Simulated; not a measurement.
# GeHCl+ (doublet): one geometry, many settings, part 2 of 2

Gaussian basis; the settings change from run to run. The steps go on from the part before.

## 6. NEVPT2(11,7)/cc-pVDZ

File in.yaml:

```yaml
crystal:
  periodic: [false, false, false]
  atoms:
    - {symbol: Ge, position_ang: [0.000000, -0.033402, 0.707833]}
    - {symbol: Cl, position_ang: [0.000000, 0.024074, -1.474553]}
    - {symbol: H, position_ang: [0.000000, 1.560437, 0.853542]}
basis:
  gaussian: {orbitals: cc-pVDZ}
total_charge: 1
magnetization: {spin_polarized: false, initial_magnetization: 1}
correlation: {method: sc_nevpt2, electrons: valence, active_space: {window: {electrons: 11, orbitals: 7}}}
```

Launch:

```sh
> dft run in.yaml --threads 1 --pin off --events-out ev --progress --plain --max-ram 2393MiB
```

The log of the run:

```text
Functional definition: HF
  name "HF"
  cite "Fock, Z. Phys. 61, 126 (1930) doi:10.1007/BF01340294"
  parent pbe
  exchange = exact_x
  correlation = 0
566 factors; integrals over basis functions are off by at most 1.1e-3 eV
mean field evaluation 1: about -68980.4582 eV, gradient 2.7e1 eV
mean field evaluation 2: about -68980.4608 eV, gradient 2.7e1 eV
mean field evaluation 4: about -68983.4243 eV, gradient 3.3e0 eV
mean field evaluation 8: about -68983.6604 eV, gradient 2.8e-1 eV
mean field evaluation 16: about -68983.1732 eV, gradient 7.0e0 eV
mean field evaluation 32: about -68983.1367 eV, gradient 4.4e0 eV
mean field evaluation 64: about -68983.6575 eV, gradient 2.8e-1 eV
mean field -68983.66183785 eV, -2535.1028137357 hartree, gradient 6.2e-6 eV, S^2 0.750000; 6 other end points of the search recorded, 0 dependent functions left out
reference -68983.66183785 eV, -2535.1028137357 hartree; 25, 24 occupied and 25, 26 virtual orbitals, 566 factors
state -68984.24830254 eV, -2535.1243659154 hartree
state -68984.24830254 eV, -2535.1243659154 hartree; corrected -68988.87195384 eV, -2535.2942819665 hartree
state -68984.18255455 eV, -2535.1219497214 hartree
state -68984.18255455 eV, -2535.1219497214 hartree; corrected -68989.03602489 eV, -2535.3003114665 hartree
state -68984.18255455 eV, -2535.1219497214 hartree; corrected -68989.03602489 eV, -2535.3003114665 hartree
WARN: the results are in doubt because another end's mean lies 0.066 eV lower, and its corrected mean 0.164 eV higher
Total energy: -68989.03602489 eV, -2535.3003114665 hartree
In doubt: another end's mean lies 0.066 eV lower, and its corrected mean 0.164 eV higher
```

Run time: 4.4 s. Hardware: 1 thread of Arm Neoverse V2, shared host.

From the report: 96 determinants; active occupations 2.00, 2.00, 2.00, 1.99, 1.97, 1.01, 0.03. The program marks this result as in doubt; its last lines say why.

## 7. CCSD(T) on ROHF/cc-pVDZ

in.yaml, as its differences from that of step 6:

```diff
@@ -10,2 +10,2 @@
 magnetization: {spin_polarized: false, initial_magnetization: 1}
-correlation: {method: sc_nevpt2, electrons: valence, active_space: {window: {electrons: 11, orbitals: 7}}}
+correlation: {method: ccsd_t, electrons: all}
```

Same command.

The log of the run:

```text
Functional definition: HF
  name "HF"
  cite "Fock, Z. Phys. 61, 126 (1930) doi:10.1007/BF01340294"
  parent pbe
  exchange = exact_x
  correlation = 0
566 factors; integrals over basis functions are off by at most 1.1e-3 eV
mean field evaluation 1: about -68980.4582 eV, gradient 2.7e1 eV
mean field evaluation 2: about -68980.4608 eV, gradient 2.7e1 eV
mean field evaluation 4: about -68983.4243 eV, gradient 3.3e0 eV
mean field evaluation 8: about -68983.6604 eV, gradient 2.8e-1 eV
mean field evaluation 16: about -68983.5530 eV, gradient 1.8e0 eV
mean field evaluation 32: about -68981.7836 eV, gradient 8.8e-5 eV
mean field evaluation 64: about -68983.5676 eV, gradient 2.3e0 eV
mean field evaluation 96: about -68975.6308 eV, gradient 8.6e0 eV
mean field evaluation 128: about -68980.5891 eV, gradient 1.3e1 eV
mean field evaluation 160: about -68983.6618 eV, gradient 9.7e-3 eV
mean field evaluation 192: about -68976.5342 eV, gradient 1.3e0 eV
mean field -68983.66183785 eV, -2535.1028137357 hartree, gradient 6.2e-6 eV, S^2 0.750000; 6 other end points of the search recorded, 0 dependent functions left out
mean field evaluation 224: about -68983.8272 eV, gradient 2.8e-1 eV
mean field evaluation 256: about -68983.8297 eV, gradient 1.4e-1 eV
determinant -68983.66183785 eV, -2535.1028137357 hartree, with singles and doubles -68990.64197372 eV, -2535.3593289973 hartree
determinant -68981.78364832 eV, -2535.0337915434 hartree, with singles and doubles -68988.48710415 eV, -2535.2801390013 hartree
reference -68983.66183785 eV, -2535.1028137357 hartree; 25, 24 occupied and 25, 26 virtual orbitals, 566 factors
second order -6.20426857 eV of doubles, -0.07083061 eV of singles
cycle   1  -6.98152835 eV  change   -1.4e-3 eV  update   4.8e-3
cycle   2  -6.98558483 eV  change   -4.1e-3 eV  update   3.8e-3
cycle   3  -6.98500329 eV  change    5.8e-4 eV  update   1.9e-3
cycle   4  -6.98568087 eV  change   -6.8e-4 eV  update   1.0e-3
cycle   5  -6.98729813 eV  change   -1.6e-3 eV  update   3.1e-4
cycle   6  -6.98775796 eV  change   -4.6e-4 eV  update   1.6e-4
cycle   7  -6.98772318 eV  change    3.5e-5 eV  update   4.9e-5
cycle   8  -6.98770513 eV  change    1.8e-5 eV  update   2.1e-5
perturbative correction -0.26255242 eV, -0.0096486236 hartree
Total energy: -68990.91209541 eV, -2535.3692557864 hartree
```

It took 12 s on 1 thread of Arm Neoverse V2, shared host; peak memory 0.28 GiB.

From the report: correlation -7.2503 eV; T1 0.022; largest double amplitude 0.05.

## 8. HF/cc-pVDZ

in.yaml, as its differences from that of step 7:

```diff
@@ -7,5 +7,6 @@
 basis:
-  gaussian: {orbitals: cc-pVDZ}
+  gaussian: {orbitals: cc-pVDZ, point_charges: [{charge: -0.50, position_ang: [3.365, 0.615, 0.611]}]}
 total_charge: 1
 magnetization: {spin_polarized: false, initial_magnetization: 1}
-correlation: {method: ccsd_t, electrons: all}
+hamiltonian: {xc: hf}
+output: {orbitals: {seedname: orbitals}}
```

The command is unchanged.

The log of the run:

```text
Functional definition: HF
  name "HF"
  cite "Fock, Z. Phys. 61, 126 (1930) doi:10.1007/BF01340294"
  parent pbe
  exchange = exact_x
  correlation = 0
566 factors; integrals over basis functions are off by at most 1.1e-3 eV
mean field evaluation 1: about -68982.6210 eV, gradient 2.8e1 eV
mean field evaluation 2: about -68982.6234 eV, gradient 2.8e1 eV
mean field evaluation 4: about -68985.6128 eV, gradient 3.4e0 eV
mean field evaluation 8: about -68985.8536 eV, gradient 2.8e-1 eV
mean field evaluation 16: about -68983.7056 eV, gradient 7.4e0 eV
mean field evaluation 32: about -68984.0848 eV, gradient 4.3e0 eV
mean field -68985.85506681 eV, -2535.1834134133 hartree, gradient 1.7e-5 eV, S^2 0.750000; 0 other end points of the search recorded, 0 dependent functions left out
reference -68985.85506681 eV, -2535.1834134133 hartree; 25, 24 occupied and 25, 26 virtual orbitals, 566 factors
Total energy: -68985.85506681 eV, -2535.1834134133 hartree
```

Run time: 0.72 s. Hardware: 1 thread of Arm Neoverse V2, shared host.

## 9. CCSD(T) on UHF/cc-pVDZ

File in.yaml:

```yaml
crystal:
  periodic: [false, false, false]
  atoms:
    - {symbol: Ge, position_ang: [0.000000, -0.033402, 0.707833]}
    - {symbol: Cl, position_ang: [0.000000, 0.024074, -1.474553]}
    - {symbol: H, position_ang: [0.000000, 1.560437, 0.853542]}
basis:
  gaussian: {orbitals: cc-pVDZ}
total_charge: 1
magnetization: {spin_polarized: true, initial_magnetization: 1}
correlation: {method: ccsd_t, electrons: valence}
scf: {omitted_lower_state_checks: [cluster_reference]}
```

The command is unchanged.

The log of the run:

```text
Functional definition: HF
  name "HF"
  cite "Fock, Z. Phys. 61, 126 (1930) doi:10.1007/BF01340294"
  parent pbe
  exchange = exact_x
  correlation = 0
these checks for a lower state are left out or cut short: cluster_reference
566 factors; integrals over basis functions are off by at most 1.1e-3 eV
mean field evaluation 1: about -68980.5081 eV, gradient 2.0e1 eV
mean field evaluation 2: about -68980.5107 eV, gradient 2.0e1 eV
mean field evaluation 4: about -68983.7497 eV, gradient 1.9e0 eV
mean field evaluation 8: about -68983.8303 eV, gradient 1.2e-2 eV
mean field evaluation 16: about -68978.9574 eV, gradient 1.2e1 eV
mean field evaluation 32: about -68980.5883 eV, gradient 2.5e-6 eV
mean field evaluation 64: about -68983.2137 eV, gradient 5.5e0 eV
mean field evaluation 96: about -68981.8989 eV, gradient 1.2e-2 eV
mean field -68983.83030413 eV, -2535.1090047573 hartree, gradient 2.3e-6 eV, S^2 0.783167; 10 other end points of the search recorded, 0 dependent functions left out
14 core orbitals not correlated: weight in the atoms' cores, before any rotation towards them, 1.000 or more for the frozen orbitals, at most 0.000 for the correlated occupied ones
reference -68983.83030413 eV, -2535.1090047573 hartree; 11, 10 occupied and 25, 26 virtual orbitals, 566 factors
second order -5.70983216 eV of doubles, -0.00000000 eV of singles
cycle   1  -6.12347045 eV  change   -4.1e-1 eV  update   9.0e-2
cycle   2  -6.34764952 eV  change   -2.2e-1 eV  update   3.5e-2
cycle   3  -6.44674416 eV  change   -9.9e-2 eV  update   2.8e-2
cycle   4  -6.44483653 eV  change    1.9e-3 eV  update   1.2e-2
cycle   5  -6.44712383 eV  change   -2.3e-3 eV  update   6.8e-3
cycle   6  -6.45041542 eV  change   -3.3e-3 eV  update   3.9e-3
cycle   7  -6.45088713 eV  change   -4.7e-4 eV  update   1.9e-3
cycle   8  -6.45142012 eV  change   -5.3e-4 eV  update   7.7e-4
cycle   9  -6.45142946 eV  change   -9.3e-6 eV  update   3.1e-4
cycle  10  -6.45142457 eV  change    4.9e-6 eV  update   1.2e-4
cycle  11  -6.45146585 eV  change   -4.1e-5 eV  update   5.9e-5
cycle  12  -6.45145702 eV  change    8.8e-6 eV  update   3.1e-5
cycle  13  -6.45146096 eV  change   -3.9e-6 eV  update   1.6e-5
perturbative correction -0.23748307 eV, -0.0087273420 hartree
Total energy: -68990.51924817 eV, -2535.3548189167 hartree
Checks for a lower state left out: cluster_reference
```

It took 3.9 s on 1 thread of Arm Neoverse V2, shared host.

From the report: ⟨S²⟩ of the determinant 0.783 (pure doublet: 0.75); correlation -6.6889 eV; T1 0.026; largest double amplitude 0.05.

## 10. MP2 on ROHF/6-31G

File in.yaml:

```yaml
crystal:
  periodic: [false, false, false]
  atoms:
    - {symbol: Ge, position_ang: [0.000000, -0.033402, 0.707833]}
    - {symbol: Cl, position_ang: [0.000000, 0.024074, -1.474553]}
    - {symbol: H, position_ang: [0.000000, 1.560437, 0.853542]}
basis:
  gaussian: {orbitals: 6-31G}
total_charge: 1
magnetization: {spin_polarized: false, initial_magnetization: 1}
correlation: {method: mp2, electrons: all}
output: {forces: true}
```

Launched as before.

The log of the run:

```text
Functional definition: HF
  name "HF"
  cite "Fock, Z. Phys. 61, 126 (1930) doi:10.1007/BF01340294"
  parent pbe
  exchange = exact_x
  correlation = 0
423 factors; integrals over basis functions are off by at most 5.3e-4 eV
mean field evaluation 1: about -68970.5255 eV, gradient 2.6e1 eV
mean field evaluation 2: about -68970.5303 eV, gradient 2.6e1 eV
mean field evaluation 4: about -68973.5480 eV, gradient 3.1e0 eV
mean field evaluation 8: about -68973.7764 eV, gradient 1.8e-1 eV
mean field evaluation 16: about -68973.0940 eV, gradient 1.6e0 eV
mean field evaluation 32: about -68972.6312 eV, gradient 1.5e0 eV
mean field evaluation 64: about -68973.7611 eV, gradient 8.4e-1 eV
mean field -68973.77812482 eV, -2534.7395939811 hartree, gradient 6.9e-6 eV, S^2 0.750000; 6 other end points of the search recorded, 0 dependent functions left out
mean field evaluation 96: about -68972.7321 eV, gradient 4.1e0 eV
reference -68973.77812482 eV, -2534.7395939811 hartree; 25, 24 occupied and 19, 20 virtual orbitals, 423 factors
second order -8.05971937 eV of doubles, -0.05220164 eV of singles
the calculation of the forces begins
Total energy: -68981.89004583 eV, -2535.0377015800 hartree
Atom 0 at     0.000000    -0.033402     0.707833 Å, force     0.000000     0.623541    -0.420535 eV/Å
Atom 1 at     0.000000     0.024074    -1.474553 Å, force     0.000000    -0.505191    -0.270124 eV/Å
Atom 2 at     0.000000     1.560437     0.853542 Å, force    -0.000000    -0.118350     0.690659 eV/Å
Dipole moment:    -0.000000     0.074683     0.830184 e Å
```

It took 2.5 s on 1 thread of Arm Neoverse V2, shared host.

## 11. All runs side by side

 † marks a result that the program doubts.

| level | correlated | functions | energy (eV) | time |
| --- | --- | --- | --- | --- |
| CCSDT on UHF/STO-3G | outside noble gas | 28 | -68211.2370 | 1.8 s |
| NEVPT4(SD)(1,2)/cc-pVDZ (mean of several states) | outside noble gas | 50 | -68988.3516 | 4.1 s |
| MP2 on ROHF/cc-pVDZ | valence | 50 | -68989.5205 | 3.4 s |
| MRCISD+Q(1,3)/6-31G † | outside noble gas | 44 | -68976.7549 | 3.4 s |
| NEVPT2(11,7)/cc-pVDZ † | valence | 50 | -68989.0360 | 4.4 s |
| CCSD(T) on ROHF/cc-pVDZ | all | 50 | -68990.9121 | 12 s |
| HF/cc-pVDZ (beside a point charge) |  | 50 | -68985.8551 | 0.72 s |
| CCSD(T) on UHF/cc-pVDZ | valence | 50 | -68990.5192 | 3.9 s |
| MP2 on ROHF/6-31G | all | 44 | -68981.8900 | 2.5 s |

## 12. Results

This closing draws on all 2 parts.

```
quantity                                       value
    runs                                           9
quickest  HF/cc-pVDZ (beside a point charge), 0.72 s
 slowest               CCSD(T) on ROHF/cc-pVDZ, 12 s
```

What this shows: Total energies in different bases, with other cores or another treatment of relativity can't be set against each other. CCSD(T) on ROHF/cc-pVDZ took 16 times as long as HF/cc-pVDZ (beside a point charge); the jobs differ in more than the method.
